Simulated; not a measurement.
# Na2BrCl: single points about a listed cell

How do energy, forces, pressure and gap of Na2BrCl change under further strains and shifts, swapped elements, distortions that keep the symmetry, other functionals? Each case is one self-consistent run.

Program: an electronic-structure code. Level of theory: DFT PBEsol, scalar-relativistic, plane waves, PAW. These are calculated values, not measurements.

1 further run of the same task is left out (it didn't finish).

### Step 1. The structure to begin with

It takes space group R-3m (No. 166, trigonal). Conventional cell: a = 4.072 Å, b = 4.072 Å, c = 19.974 Å, α = 90.00°, β = 90.00°, γ = 120.00°. Na (site symmetry 3m) is surrounded by 3 Cl at 2.83 Å and 3 Br at 2.93 Å. Br (site symmetry -3m) has 6 Na at 2.93 Å as nearest neighbours. Cl (site symmetry -3m) has 6 Na at 2.83 Å as nearest neighbours.

Coordinates:

```
CELL_PARAMETERS angstrom
2.03602 1.17550 6.65812
-2.03602 1.17550 6.65812
0.00000 -2.35100 6.65812
ATOMIC_POSITIONS crystal
Na 0.25419 0.25419 0.25419
Na 0.74581 0.74581 0.74581
Br 0.50000 0.50000 0.50000
Cl 0.00000 0.00000 0.00000
```

The structure comes from the Materials Project (structure only).

### Step 2. A distortion that keeps the symmetry

The change: strain xx, yy, zz, yz, xz, xy = +0.9, +0.9, +3.9, +0.0, +0.0, +0.0 %; atoms moved by 0.15 Å root mean square, at most 0.21 Å.

input.yaml

```yaml
crystal:
  lattice:
    - [2.0543893959, 1.1861022707, 6.9179168953]
    - [-2.0543893959, 1.1861022707, 6.9179168953]
    - [0.0, -2.3722045415, 6.9179168953]
  atoms:
    - { symbol: Na, position: [0.2648131714, 0.2648131714, 0.2648131714] }
    - { symbol: Na, position: [0.7351868286, 0.7351868286, 0.7351868286] }
    - { symbol: Br, position: [0.5, 0.5, 0.5] }
    - { symbol: Cl, position: [0.0, 0.0, 0.0] }
basis:
  ecutwfc: 420
kpoints:
  mp_grid: { grid: [9, 9, 9] }
hamiltonian:
  xc: pbesol
scf:
  occupations: { method: gaussian, width: 0.02 }
output:
  forces: true
  stress: true
  eigenvalues: true
  populations: true
  write_density: true
  write_potential: true
  elf: true
  volumetric_format: npy
```

Command:

```console
$ dft run input.yaml --threads 1 --pin off --max-ram 1331MiB --backend cpu --events-out ev --progress --plain --runs-dir out
```

The log of the run:

```text
Warning: RAYON_NUM_THREADS=1 ignored (pool sized by the plan → 1); use --threads N
basis.fft_grid_basis auto: the FFT boxes are laid along the combinations [[1, -1, 0], [0, 1, 0], [0, -1, 1]] of the cell's own vectors, 4.109, 7.313 and 4.109 Å long. The dense box has 30×50×30 points. Along the cell's own vectors, as sized, it would have 50×50×50, 2.78 times as many. Of the 12 symmetry operations that the crystal satisfies within crystal.symmetry.tolerance (time reversal apart; of a slab, those that keep its plane) the dense box along the cell's own vectors carries 12, and the one as laid loses 8 of those. basis.fft_grid_basis: typed keeps the cell's own vectors: state it where this run's energies or levels are differenced outside the engine with another run's, or held beside a run that keeps those vectors. Those combinations have planes normal to reciprocal vector 3, as the cell's own vectors have. Each planar average written beside output.write_density, output.write_potential has a row for each plane of the box: 30. The volumetric files lie along those combinations, not along the cell's own vectors: a cube or XSF file states them, and fields.json those of NumPy files.
Engine: dft, aarch64-unknown-linux-gnu
Pseudopotentials: kind: paw
Pseudopotential: Na, paw, valence charge 9, recommended cutoff 420 eV (normal), Na.paw
Pseudopotential: Br, paw, valence charge 7, recommended cutoff 420 eV (normal), Br.paw
Pseudopotential: Cl, paw, valence charge 7, recommended cutoff 420 eV (normal), Cl.paw
Functional definition: PBEsol
  exchange = pbesol_x
  correlation = pbesol_c
Crystal: 4 atoms, lattice volume = 101.142 Å³
Basis set: ecut = 420 eV, 1955 PW (Γ), FFT grids on a1−a2, a2, −a2+a3, exchange–correlation on 60×100×60 points (8 copies of the dense FFT grid, shifted against one another)
Bands: 20, of which v1, the nominal top of the filled ones, is band 16 counted from 1 (15 counted from 0)
Symmetry: 12 space group operations
Space group: R-3m (ITA 166), of the structure as read, at distance tolerance 4.7e-5 Å
k-points: 85 of 729
Non-local potential: Na, projectors of the file, l = 0: 3, l = 1: 2, l = 2: 1
Non-local potential: Br, projectors of the file, l = 0: 2, l = 1: 2, l = 2: 2
Non-local potential: Cl, projectors of the file, l = 0: 2, l = 1: 2, l = 2: 2
PAW form: soft (Blöchl's): semilocal exchange-correlation on the pseudo side does not see the compensation charge
PAW frozen core: Na, regenerated for the run's functional, and the local potential with it (the file was generated under x = pbe(κ = 0.804, μ = 0.2195149727645171), c = pbe(β = 0.06672455060314922))
PAW frozen core: Br, regenerated for the run's functional, and the local potential with it (the file was generated under x = pbe(κ = 0.804, μ = 0.2195149727645171), c = pbe(β = 0.06672455060314922))
PAW frozen core: Cl, regenerated for the run's functional, and the local potential with it (the file was generated under x = pbe(κ = 0.804, μ = 0.2195149727645171), c = pbe(β = 0.06672455060314922))
PAW one-centre angular grid: Na, 110 points (default); XC on 64 Gauss nodes
PAW one-centre angular grid: Br, 110 points (default); XC on 64 Gauss nodes
PAW one-centre angular grid: Cl, 110 points (default); XC on 64 Gauss nodes
Initial density: superposition of atomic densities (neutral atoms: chi_scale 0, normalization atom), corrected by the library's trained network
Initial wavefunctions: pseudopotential atomic-orbital guess
Functional: x = pbesol(κ = 0.804, μ = 0.12345679012345678), c = pbesol(β = 0.046)
SCF iter   1: F=—  HF=-6755.559944 eV  |F-HF|=—  |Δ(HF+E_count)|=         —  Δρ=2.74e-3  dr2=9.83e-3  ethr=1.77e-3  ⟨swp⟩=6.6  Hψ=7976  notcnv=0
preconditioner: auto → Resta (q_TF=auto, 2.252 Å⁻¹)  ε∞=2.7  [insulator: Δε(μ)=3.176 eV  Ē_g=11.406 eV  σ=0.020 eV  W_gap=1.00  n_scr=22 (ndim 8)  ℏωp=14.8 eV  f_vac=0.024  D(μ)=0.00/eV (n_scr^D=0)  ε∞_Penn≈2.7]
SCF iter   2: F=—  HF=-6755.554261 eV  |F-HF|=—  |Δ(HF+E_count)|=   5.68e-3  Δρ=1.34e-3  dr2=2.89e-3  ethr=3.07e-5  ⟨swp⟩=2.1  Hψ=3322  notcnv=0
SCF iter   3: F=—  HF=-6755.553679 eV  |F-HF|=—  |Δ(HF+E_count)|=   5.82e-4  Δρ=4.59e-4  dr2=1.64e-4  ethr=9.03e-6  ⟨swp⟩=2.0  Hψ=2716  notcnv=0
SCF iter   4: F=—  HF=-6755.553685 eV  |F-HF|=—  |Δ(HF+E_count)|=   6.08e-6  Δρ=1.66e-4  dr2=3.05e-5  ethr=5.14e-7  ⟨swp⟩=2.2  Hψ=2292  notcnv=0
SCF iter   5: F=—  HF=-6755.553699 eV  |F-HF|=—  |Δ(HF+E_count)|=   1.41e-5  Δρ=3.80e-5  dr2=2.11e-6  ethr=9.54e-8  ⟨swp⟩=2.0  Hψ=2196  notcnv=0
SCF iter   6: F=—  HF=-6755.553700 eV  |F-HF|=—  |Δ(HF+E_count)|=   1.75e-6  Δρ=1.36e-5  dr2=1.77e-7  ethr=6.58e-9  ⟨swp⟩=2.0  Hψ=2885  notcnv=0
SCF iter   7: F=-6755.553701 eV  HF=-6755.553701 eV  |F-HF|=8.78e-10  |Δ(HF+E_count)|=   2.84e-8  Δρ=3.03e-6  dr2=1.03e-8  ethr=3.13e-10  ⟨swp⟩=10.0  Hψ=12159  notcnv=0
SCF 1 converged in 7 iterations: F = -6755.553701 eV  dr2 = 1.03e-8
SCF converged after 7 iterations
Free energy (F): -6755.553701 eV
Harris-Foulkes:  -6755.553701 eV  (|F-HF|=8.78e-10)
Internal energy: -6755.553701 eV  (E = F + TS)
E sigma→0 (E₀):  -6755.553701 eV
Fermi energy:    3.568982 eV
--- Per-component energies (eV) ---
  E_band       = -480.508072
  E_kinetic    = 536.919823
  E_local      = -3185.276170  (includes V_loc(G=0)·N_el)
  E_nonlocal   = 331.035521
  E_hartree    = 1124.786238
  E_xc         = -445.247719
  E_vxc        = -325.738622  (∫ρ·V_xc dr)
  E_paw        = -3351.587836  (= ΣΔE_a)
  E_vpaw       = -87.024177  (= ΣTr[D̂ρ^β])
  E_aug_tail   = 0.000072  (compensation charges beyond the density's cutoff)
  E_ewald      = -1766.463719
  E_core_change = 0.280090  (= ΣΔE_core)
  E_smearing   = -0.000000  (= −TS)
  E_closure    = 0.000000  (closes the sum)
  Σ components = -6755.553701   (vs F -6755.553701, Δ=0.00e0)
--- Forces (eV/Å), atoms counted from 1 ---
  atom   1  Na     0.00000000     0.00000000    -0.71129215
  atom   2  Na     0.00000000    -0.00000000     0.71129215
  atom   3  Br     0.00000000     0.00000000     0.00000000
  atom   4  Cl    -0.00000000    -0.00000000     0.00000000
  max |Σ_I F_I| component: 5.26e-31 eV/Å
--- Stress (GPa, compression-positive) ---
       -0.391159       0.000000      -0.000000
        0.000000      -0.391159       0.000000
        0.000000       0.000000      -1.825841
  P = ⅓ Tr σ = -0.8694 GPa (-8.694 kbar)
--- Band table (eV; the first three rows and the last of 85) ---
  k-point 0: bands = ["-48.1925", "-48.1912", "-20.2917", "-20.2736", "-20.2736", "-20.2699", "-20.2699", "-20.2632", "-12.3936", "-10.8005", "-1.2165", "-0.2757", "-0.2757", "1.0466", "1.9991", "1.9991", "5.1388", "7.6119", "10.6065", "10.6107"]
  k-point 1: bands = ["-48.1924", "-48.1912", "-20.2911", "-20.2756", "-20.2743", "-20.2712", "-20.2699", "-20.2633", "-12.3742", "-10.7790", "-1.1498", "-0.4558", "-0.3069", "1.0296", "1.7013", "1.9475", "5.5127", "7.9638", "10.1317", "10.3593"]
  k-point 2: bands = ["-48.1922", "-48.1912", "-20.2903", "-20.2801", "-20.2759", "-20.2736", "-20.2702", "-20.2639", "-12.3249", "-10.7231", "-0.9738", "-0.8590", "-0.3839", "0.9821", "1.0960", "1.8222", "6.3598", "8.6672", "9.4864", "9.8346"]
  k-point 84: bands = ["-48.1924", "-48.1912", "-20.2890", "-20.2759", "-20.2743", "-20.2708", "-20.2699", "-20.2654", "-12.3678", "-10.7908", "-0.8322", "-0.5032", "-0.3046", "0.4982", "1.7358", "1.9400", "6.6030", "7.3938", "9.7034", "10.0616"]
--- Löwdin populations: 4 sites ---
  site symbol       q [e]
     0     Na      8.3299
     1     Na      8.3299
     2     Br      7.6064
     3     Cl      7.6514
  spilling = 0.002573 (of n_electrons = 32.000000)
```

Run time: 13 s. Hardware: 1 thread of an Arm CPU, shared host; peak memory 0.4 GiB.

Per atom:

```
atom  Löwdin electrons
 Na1              8.33
 Na2              8.33
 Br3              7.61
 Cl4              7.65
```

The maps below are laid out on this run's own conventional cell (a, b, c = 4.109, 4.109, 20.754 Å).

Density in a lattice plane of the grid's cell (edges 4.11 and 20.75 Å, at 0.000 of the third edge), which holds Na and Br and Cl.

Values in e/Å³, 12 rows by 6 columns:
```
 0.04  0.03  0.03  0.04  0.03  0.03
 0.02  0.04  0.17  0.32  0.17  0.05
12.66  0.70  0.03  0.03  0.03  0.70
 0.02  0.04  0.15  0.28  0.15  0.04
 0.06  0.04  0.03  0.03  0.03  0.04
 0.05  1.11  0.19  0.03  0.19  1.11
 0.06  0.04  0.03  0.03  0.03  0.04
 0.02  0.04  0.15  0.28  0.15  0.04
12.66  0.70  0.03  0.03  0.03  0.70
 0.02  0.05  0.17  0.32  0.17  0.04
 0.04  0.03  0.03  0.04  0.03  0.03
-0.27  1.46  0.16  0.03  0.16  1.46
```
Columns run along the first of these edges and rows up along the second, over one cell in 6 and 12 even steps from the bottom left corner. Atoms in the plane (fractional): Na at (1.00, 0.26), Na at (1.00, 0.74), Br at (1.00, 0.50), Cl at (0.00, 0.00).

ELF in the same plane.

Ten even steps from ' ' (0.01) to '@' (0.85):
```
@@%%..  ..%%
            
  ..##@@##..
    **%%**  
==++      ++
++  ==##==  
  ..**%%**..
            
@@@@==  --@@
  %%%%  %%%%
@@@@--  ==@@
            
  ..**%%**..
++  ==##==  
==++      ++
    **%%**  
  ..##@@##..
            
@@%%..  ..%%
..@@##  ##@@
```
Columns run along the first of these edges and rows up along the second, over one cell in 6 and 20 even steps from the bottom left corner. Atoms in the plane (fractional): Na at (1.00, 0.26), Na at (1.00, 0.74), Br at (1.00, 0.50), Cl at (0.00, 0.00).

Both are smooth fields of the valence electrons: close to the nuclei they are not physical.

The highest ELF values outside the cores: 0.89 in the shell around Br, 0.8 Å from Br; 0.88 in the shell around Cl, 0.8 Å from Cl.

(Part 1 of 2 ends here.)
